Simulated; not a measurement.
# Cu on a Ta(100) slab cut from the Im-3m phase: a probe moved over the surface at fixed height

Aim: map the energy of Cu on a Ta(100) slab cut from the Im-3m phase (16 atoms of substrate and one adsorbate in a 2 × 2 cell) over two coordinates, and find its wells, ridges and stiffness.

Computed with an electronic-structure code (DFT PBE+D3(BJ), scalar-relativistic, plane waves, PAW, unless a step's input says otherwise).

3 further runs of the same task are left out: 3 set aside as unsound or not needed. Runs told in other sessions of the task aren't counted.

## (1) Starting point

It takes space group Im-3m (No. 229, cubic). Conventional cell: a = 3.285 Å, b = 3.285 Å, c = 3.285 Å, α = 90.00°, β = 90.00°, γ = 90.00°. Ta (site symmetry m-3m) is surrounded by 8 Ta at 2.84 Å.

Coordinates:

```cif
data_structure
_symmetry_space_group_name_H-M 'Im-3m'
_symmetry_Int_Tables_number 229
_cell_length_a 3.2850
_cell_length_b 3.2850
_cell_length_c 3.2850
_cell_angle_alpha 90.000
_cell_angle_beta 90.000
_cell_angle_gamma 90.000
_cell_volume 35.45
loop_
_atom_site_label
_atom_site_type_symbol
_atom_site_symmetry_multiplicity
_atom_site_Wyckoff_symbol
_atom_site_fract_x
_atom_site_fract_y
_atom_site_fract_z
_atom_site_occupancy
Ta1 Ta 2 a 0.00000 0.00000 0.00000 1
```

This cell was relaxed beforehand with the same method: volume 17.72 Å³/atom, gap on the mesh none (metal).

## (2) Plan of the scan

Atoms count from 1 in the order of the input.

Cu is moved over the surface cell at a fixed height above a rigid substrate; the origin of the map has the adsorbate above Ta13; the height is held at 2.80 Å.

The axes are (1) position of Cu17 along the first surface vector, from above Ta13: 8 values from 0.000 to 0.875, periodic; (2) position of Cu17 along the second surface vector, from above Ta13: 8 values from 0.000 to 0.875, periodic.

Nothing else is relaxed. Points are written as (first, second).

The two vectors of the plane (Å): (3.285, 0.000, 0.000); (0.000, 3.285, 0.000).

Of the runs on the grid, 8 are shown in the steps below; the others differ only in the two coordinates.

## (3) The run at (2/8, 2/8) of the map's two axes

A dipole layer in the vacuum cancels the field that periodic copies would set up if the slab's two faces differ.

The input, input.yaml:

```yaml
crystal:
  lattice:
    - [6.5699959905, 0.0, 0.0]
    - [0.0, 6.5699959905, 0.0]
    - [0.0, 0.0, 21.909922904]
  atoms:
    - { symbol: Ta, position: [0.25, 0.25, 0.1825656812] }
    - { symbol: Ta, position: [0.25, 0.75, 0.1825656812] }
    - { symbol: Ta, position: [0.75, 0.25, 0.1825656812] }
    - { symbol: Ta, position: [0.75, 0.75, 0.1825656812] }
    - { symbol: Ta, position: [0.0, 0.0, 0.2575316683] }
    - { symbol: Ta, position: [0.0, 0.5, 0.2575316683] }
    - { symbol: Ta, position: [0.5, 0.0, 0.2575316683] }
    - { symbol: Ta, position: [0.5, 0.5, 0.2575316683] }
    - { symbol: Ta, position: [0.25, 0.25, 0.3326484497] }
    - { symbol: Ta, position: [0.25, 0.75, 0.3326484497] }
    - { symbol: Ta, position: [0.75, 0.25, 0.3326484497] }
    - { symbol: Ta, position: [0.75, 0.75, 0.3326484497] }
    - { symbol: Ta, position: [0.0, 0.0, 0.4020973941] }
    - { symbol: Ta, position: [0.0, 0.5, 0.4020973941] }
    - { symbol: Ta, position: [0.5, 0.0, 0.4020973941] }
    - { symbol: Ta, position: [0.5, 0.5, 0.4020973941] }
    - { symbol: Cu, position: [0.125, 0.125, 0.5298933709] }
basis:
  ecutwfc: 420
kpoints:
  mp_grid: { grid: [4, 4, 1] }
hamiltonian:
  xc: pbe
  pseudopotentials: { kind: paw, paw: { folder: soft_1 } }
  dispersion: d3bj
scf:
  occupations: { method: gaussian, width: 0.1 }
output:
  forces: true
  eigenvalues: true
efield:
  axis: 3
  dipole_correction: true
  ramp_width: 0.04
```

The run is started by

```bash
dft run input.yaml --threads 4 --pin off --max-ram 12288MiB --backend cpu --events-out ev --progress --plain --runs-dir out
```

What it wrote, cut to the lines that bear on the results:

```text
Warning: RAYON_NUM_THREADS=4 ignored (pool sized by the plan → 4); use --threads N
[...]
Pseudopotentials: kind: paw
Pseudopotential: Ta, paw, valence charge 13, recommended cutoff 420 eV (normal), <dir>
Pseudopotential: Cu, paw, valence charge 19, recommended cutoff 420 eV (normal), <dir>
Functional definition: PBE
[...]
Crystal: 17 atoms, lattice volume = 945.738 Å³
Basis set: ecut = 420 eV, 18437 PW (Γ), exchange–correlation on 90×90×300 points (8 copies of the dense FFT grid, shifted against one another)
Bands: 137, of which v1, the nominal top of the filled ones, is band 114 counted from 1 (113 counted from 0)
Symmetry: 2 space group operations
Space group: Cm (ITA 8), of the structure as read, at distance tolerance 9.8e-5 Å
k-points: 7 of 16 (time reversal used)
[...]
SCF iter   1: F=—  HF=-165579.374447 eV  |F-HF|=—  |Δ(HF+E_count)|=         —  Δρ=3.25e-1  dr2=1.83e3  ethr=3.10e-3  p=-0.000 e·Å  D=-2.02e-8 V/Å  ΔV_dip=0.00 eV  dr2_dipole=2.14e2  V_vac-E_F(+/−)=6.32/6.32 eV  ⟨swp⟩=10.6  Hψ=4910  notcnv=0
[...]
SCF iter  20: F=-165547.409946 eV  HF=-165547.409946 eV  |F-HF|=9.44e-8  |Δ(HF+E_count)|=   7.53e-8  Δρ=1.64e-6  dr2=9.47e-8  ethr=4.41e-11  p=-0.006 e·Å  D=-1.16e-3 V/Å  ΔV_dip=0.03 eV  dr2_dipole=1.79e-8  V_vac-E_F(+/−)=4.10/4.07 eV  ⟨swp⟩=26.9  Hψ=7161  notcnv=0
[...]
SCF converged after 20 iterations
Free energy (F): -165547.409946 eV
[...]
E sigma→0 (E₀):  -165547.371871 eV
Entropy (-TS):   -0.076150 eV (-4.479 meV/atom)
Fermi energy:    3.346318 eV
Dipole field:    D = -0.001245 V/Å  (p = -0.006507 e·Å, saw-weighted, corrected)
Work function:   Φ+ = 4.0989 eV   Φ− = 4.0715 eV
Levels:          The Fermi level and band energies are counted from a zero that moves with the ramp; work functions are not
[...]
--- Forces (eV/Å), atoms counted from 1 ---
  atom   1  Ta    -0.00403192    -0.00403192     0.53532459
  atom   2  Ta     0.01890539    -0.00206321     0.49977898
  atom   3  Ta    -0.00206321     0.01890539     0.49977898
  atom   4  Ta    -0.01525487    -0.01525487     0.45997730
  atom   5  Ta     0.02924919     0.02924919    -0.61073992
  atom   6  Ta     0.02696432    -0.02780207    -0.50269371
  atom   7  Ta    -0.02780207     0.02696432    -0.50269371
  atom   8  Ta    -0.02463688    -0.02463688    -0.47364727
[...]
--- Band table (eV; the first three rows and the last of 7) ---
[...]
```

Wall time 72 s (4 threads of Arm Neoverse V1, shared host); peak memory 2.5 GiB.

Read from this run: work function 4.10 eV (top face), 4.07 eV (bottom face); dipole along +c -0.007 e·Å per cell.

## (4) Grid point (4/8, 4/8) of the map's two axes

Changes to input.yaml since step 3:

```diff
@@ -22,3 +22,3 @@
     - { symbol: Ta, position: [0.5, 0.5, 0.4020973941] }
-    - { symbol: Cu, position: [0.125, 0.125, 0.5298933709] }
+    - { symbol: Cu, position: [0.25, 0.25, 0.5298933709] }
 basis:
```

The run is started by

```bash
dft run input.yaml --threads 4 --pin off --max-ram 12288MiB --backend cpu --events-out ev --progress --plain --runs-dir out
```

What it wrote, cut to the lines that bear on the results:

```text
Warning: RAYON_NUM_THREADS=4 ignored (pool sized by the plan → 4); use --threads N
[...]
[... 4 set-up lines as earlier in the session ...]
[...]
Crystal: 17 atoms, lattice volume = 945.738 Å³
Basis set: ecut = 420 eV, 18437 PW (Γ), exchange–correlation on 90×90×300 points (8 copies of the dense FFT grid, shifted against one another)
Bands: 137, of which v1, the nominal top of the filled ones, is band 114 counted from 1 (113 counted from 0)
Symmetry: 8 space group operations
Space group: P4mm (ITA 99), of the structure as read, at distance tolerance 9.8e-5 Å
k-points: 6 of 16
[...]
SCF converged after 18 iterations
Free energy (F): -165547.342751 eV
[...]
E sigma→0 (E₀):  -165547.302976 eV
Entropy (-TS):   -0.079550 eV (-4.679 meV/atom)
Fermi energy:    3.338182 eV
Dipole field:    D = -0.003309 V/Å  (p = -0.017294 e·Å, saw-weighted, corrected)
Work function:   Φ+ = 4.1421 eV   Φ− = 4.0695 eV
Levels:          The Fermi level and band energies are counted from a zero that moves with the ramp; work functions are not
[...]
--- Forces (eV/Å), atoms counted from 1 ---
  atom   1  Ta     0.00000000     0.00000000     0.54467277
  atom   2  Ta     0.00000000     0.00000000     0.50344772
  atom   3  Ta     0.00000000     0.00000000     0.50344772
  atom   4  Ta     0.00000000     0.00000000     0.44331542
  atom   5  Ta     0.03258274     0.03258274    -0.52208791
  atom   6  Ta     0.03258274    -0.03258274    -0.52208791
  atom   7  Ta    -0.03258274     0.03258274    -0.52208791
  atom   8  Ta    -0.03258274    -0.03258274    -0.52208791
[...]
--- Band table (eV; the first three rows and the last of 6) ---
[...]
```

Wall time 64 s (4 threads of Arm Neoverse V1, shared host); peak memory 2.4 GiB.

This gives work function 4.14 eV (top face), 4.07 eV (bottom face); dipole along +c -0.017 e·Å per cell.

## (5) Grid point (1/8, 2/8) of the map's two axes

Changes to input.yaml since step 4:

```diff
@@ -22,3 +22,3 @@
     - { symbol: Ta, position: [0.5, 0.5, 0.4020973941] }
-    - { symbol: Cu, position: [0.25, 0.25, 0.5298933709] }
+    - { symbol: Cu, position: [0.0625, 0.125, 0.5298933709] }
 basis:
```

The run is started by

```bash
dft run input.yaml --threads 4 --pin off --max-ram 12288MiB --backend cpu --events-out ev --progress --plain --runs-dir out
```

What it wrote, cut to the lines that bear on the results:

```text
[...]
SCF converged after 25 iterations
Free energy (F): -165547.433902 eV
[...]
E sigma→0 (E₀):  -165547.396079 eV
Entropy (-TS):   -0.075646 eV (-4.450 meV/atom)
Fermi energy:    3.349186 eV
Dipole field:    D = -0.000455 V/Å  (p = -0.002378 e·Å, saw-weighted, corrected)
Work function:   Φ+ = 4.0832 eV   Φ− = 4.0732 eV
Levels:          The Fermi level and band energies are counted from a zero that moves with the ramp; work functions are not
[...]
--- Forces (eV/Å), atoms counted from 1 ---
  atom   1  Ta    -0.00418361     0.00074878     0.52826017
  atom   2  Ta     0.02165914    -0.00476657     0.49066532
  atom   3  Ta     0.00012120     0.01280412     0.50874026
  atom   4  Ta    -0.01909994    -0.01147249     0.46949816
  atom   5  Ta     0.01635945     0.03225282    -0.62700757
  atom   6  Ta     0.01502304    -0.02888816    -0.51037695
  atom   7  Ta    -0.01543724     0.02906826    -0.48484234
  atom   8  Ta    -0.01343792    -0.02517685    -0.47276269
[...]
--- Band table (eV; the first three rows and the last of 10) ---
[...]
```

Wall time 2 min (4 threads of Arm Neoverse V1, shared host); peak memory 2.8 GiB.

Read from this run: work function 4.08 eV.

## (6) Point (1/8, 4/8) of the map's two axes

Changes to input.yaml since step 5:

```diff
@@ -22,3 +22,3 @@
     - { symbol: Ta, position: [0.5, 0.5, 0.4020973941] }
-    - { symbol: Cu, position: [0.0625, 0.125, 0.5298933709] }
+    - { symbol: Cu, position: [0.0625, 0.25, 0.5298933709] }
 basis:
```

The run is started by

```bash
dft run input.yaml --threads 4 --pin off --max-ram 12288MiB --backend cpu --events-out ev --progress --plain --runs-dir out
```

What it wrote, cut to the lines that bear on the results:

```text
[...]
SCF converged after 21 iterations
Free energy (F): -165547.423227 eV
[...]
E sigma→0 (E₀):  -165547.385287 eV
Entropy (-TS):   -0.075881 eV (-4.464 meV/atom)
Fermi energy:    3.347930 eV
Dipole field:    D = -0.001053 V/Å  (p = -0.005501 e·Å, saw-weighted, corrected)
Work function:   Φ+ = 4.0952 eV   Φ− = 4.0721 eV
Levels:          The Fermi level and band energies are counted from a zero that moves with the ramp; work functions are not
[...]
--- Forces (eV/Å), atoms counted from 1 ---
  atom   1  Ta    -0.00926321     0.00000000     0.53461716
  atom   2  Ta     0.02763745     0.00000000     0.48234523
  atom   3  Ta     0.00427889     0.00000000     0.51683235
  atom   4  Ta    -0.02378754     0.00000000     0.46156131
  atom   5  Ta     0.01380760     0.04157851    -0.56959128
  atom   6  Ta     0.01380760    -0.04157851    -0.56959128
  atom   7  Ta    -0.01427342     0.03774531    -0.47135673
  atom   8  Ta    -0.01427342    -0.03774531    -0.47135673
[...]
--- Band table (eV; the first three rows and the last of 9) ---
[...]
```

Run time: 1.8 min. Hardware: 4 threads of Arm Neoverse V1, shared host; peak memory 2.7 GiB.

From the log: work function 4.10 eV (top face), 4.07 eV (bottom face); dipole along +c -0.006 e·Å per cell.

(Part 1 of 2 ends here.)
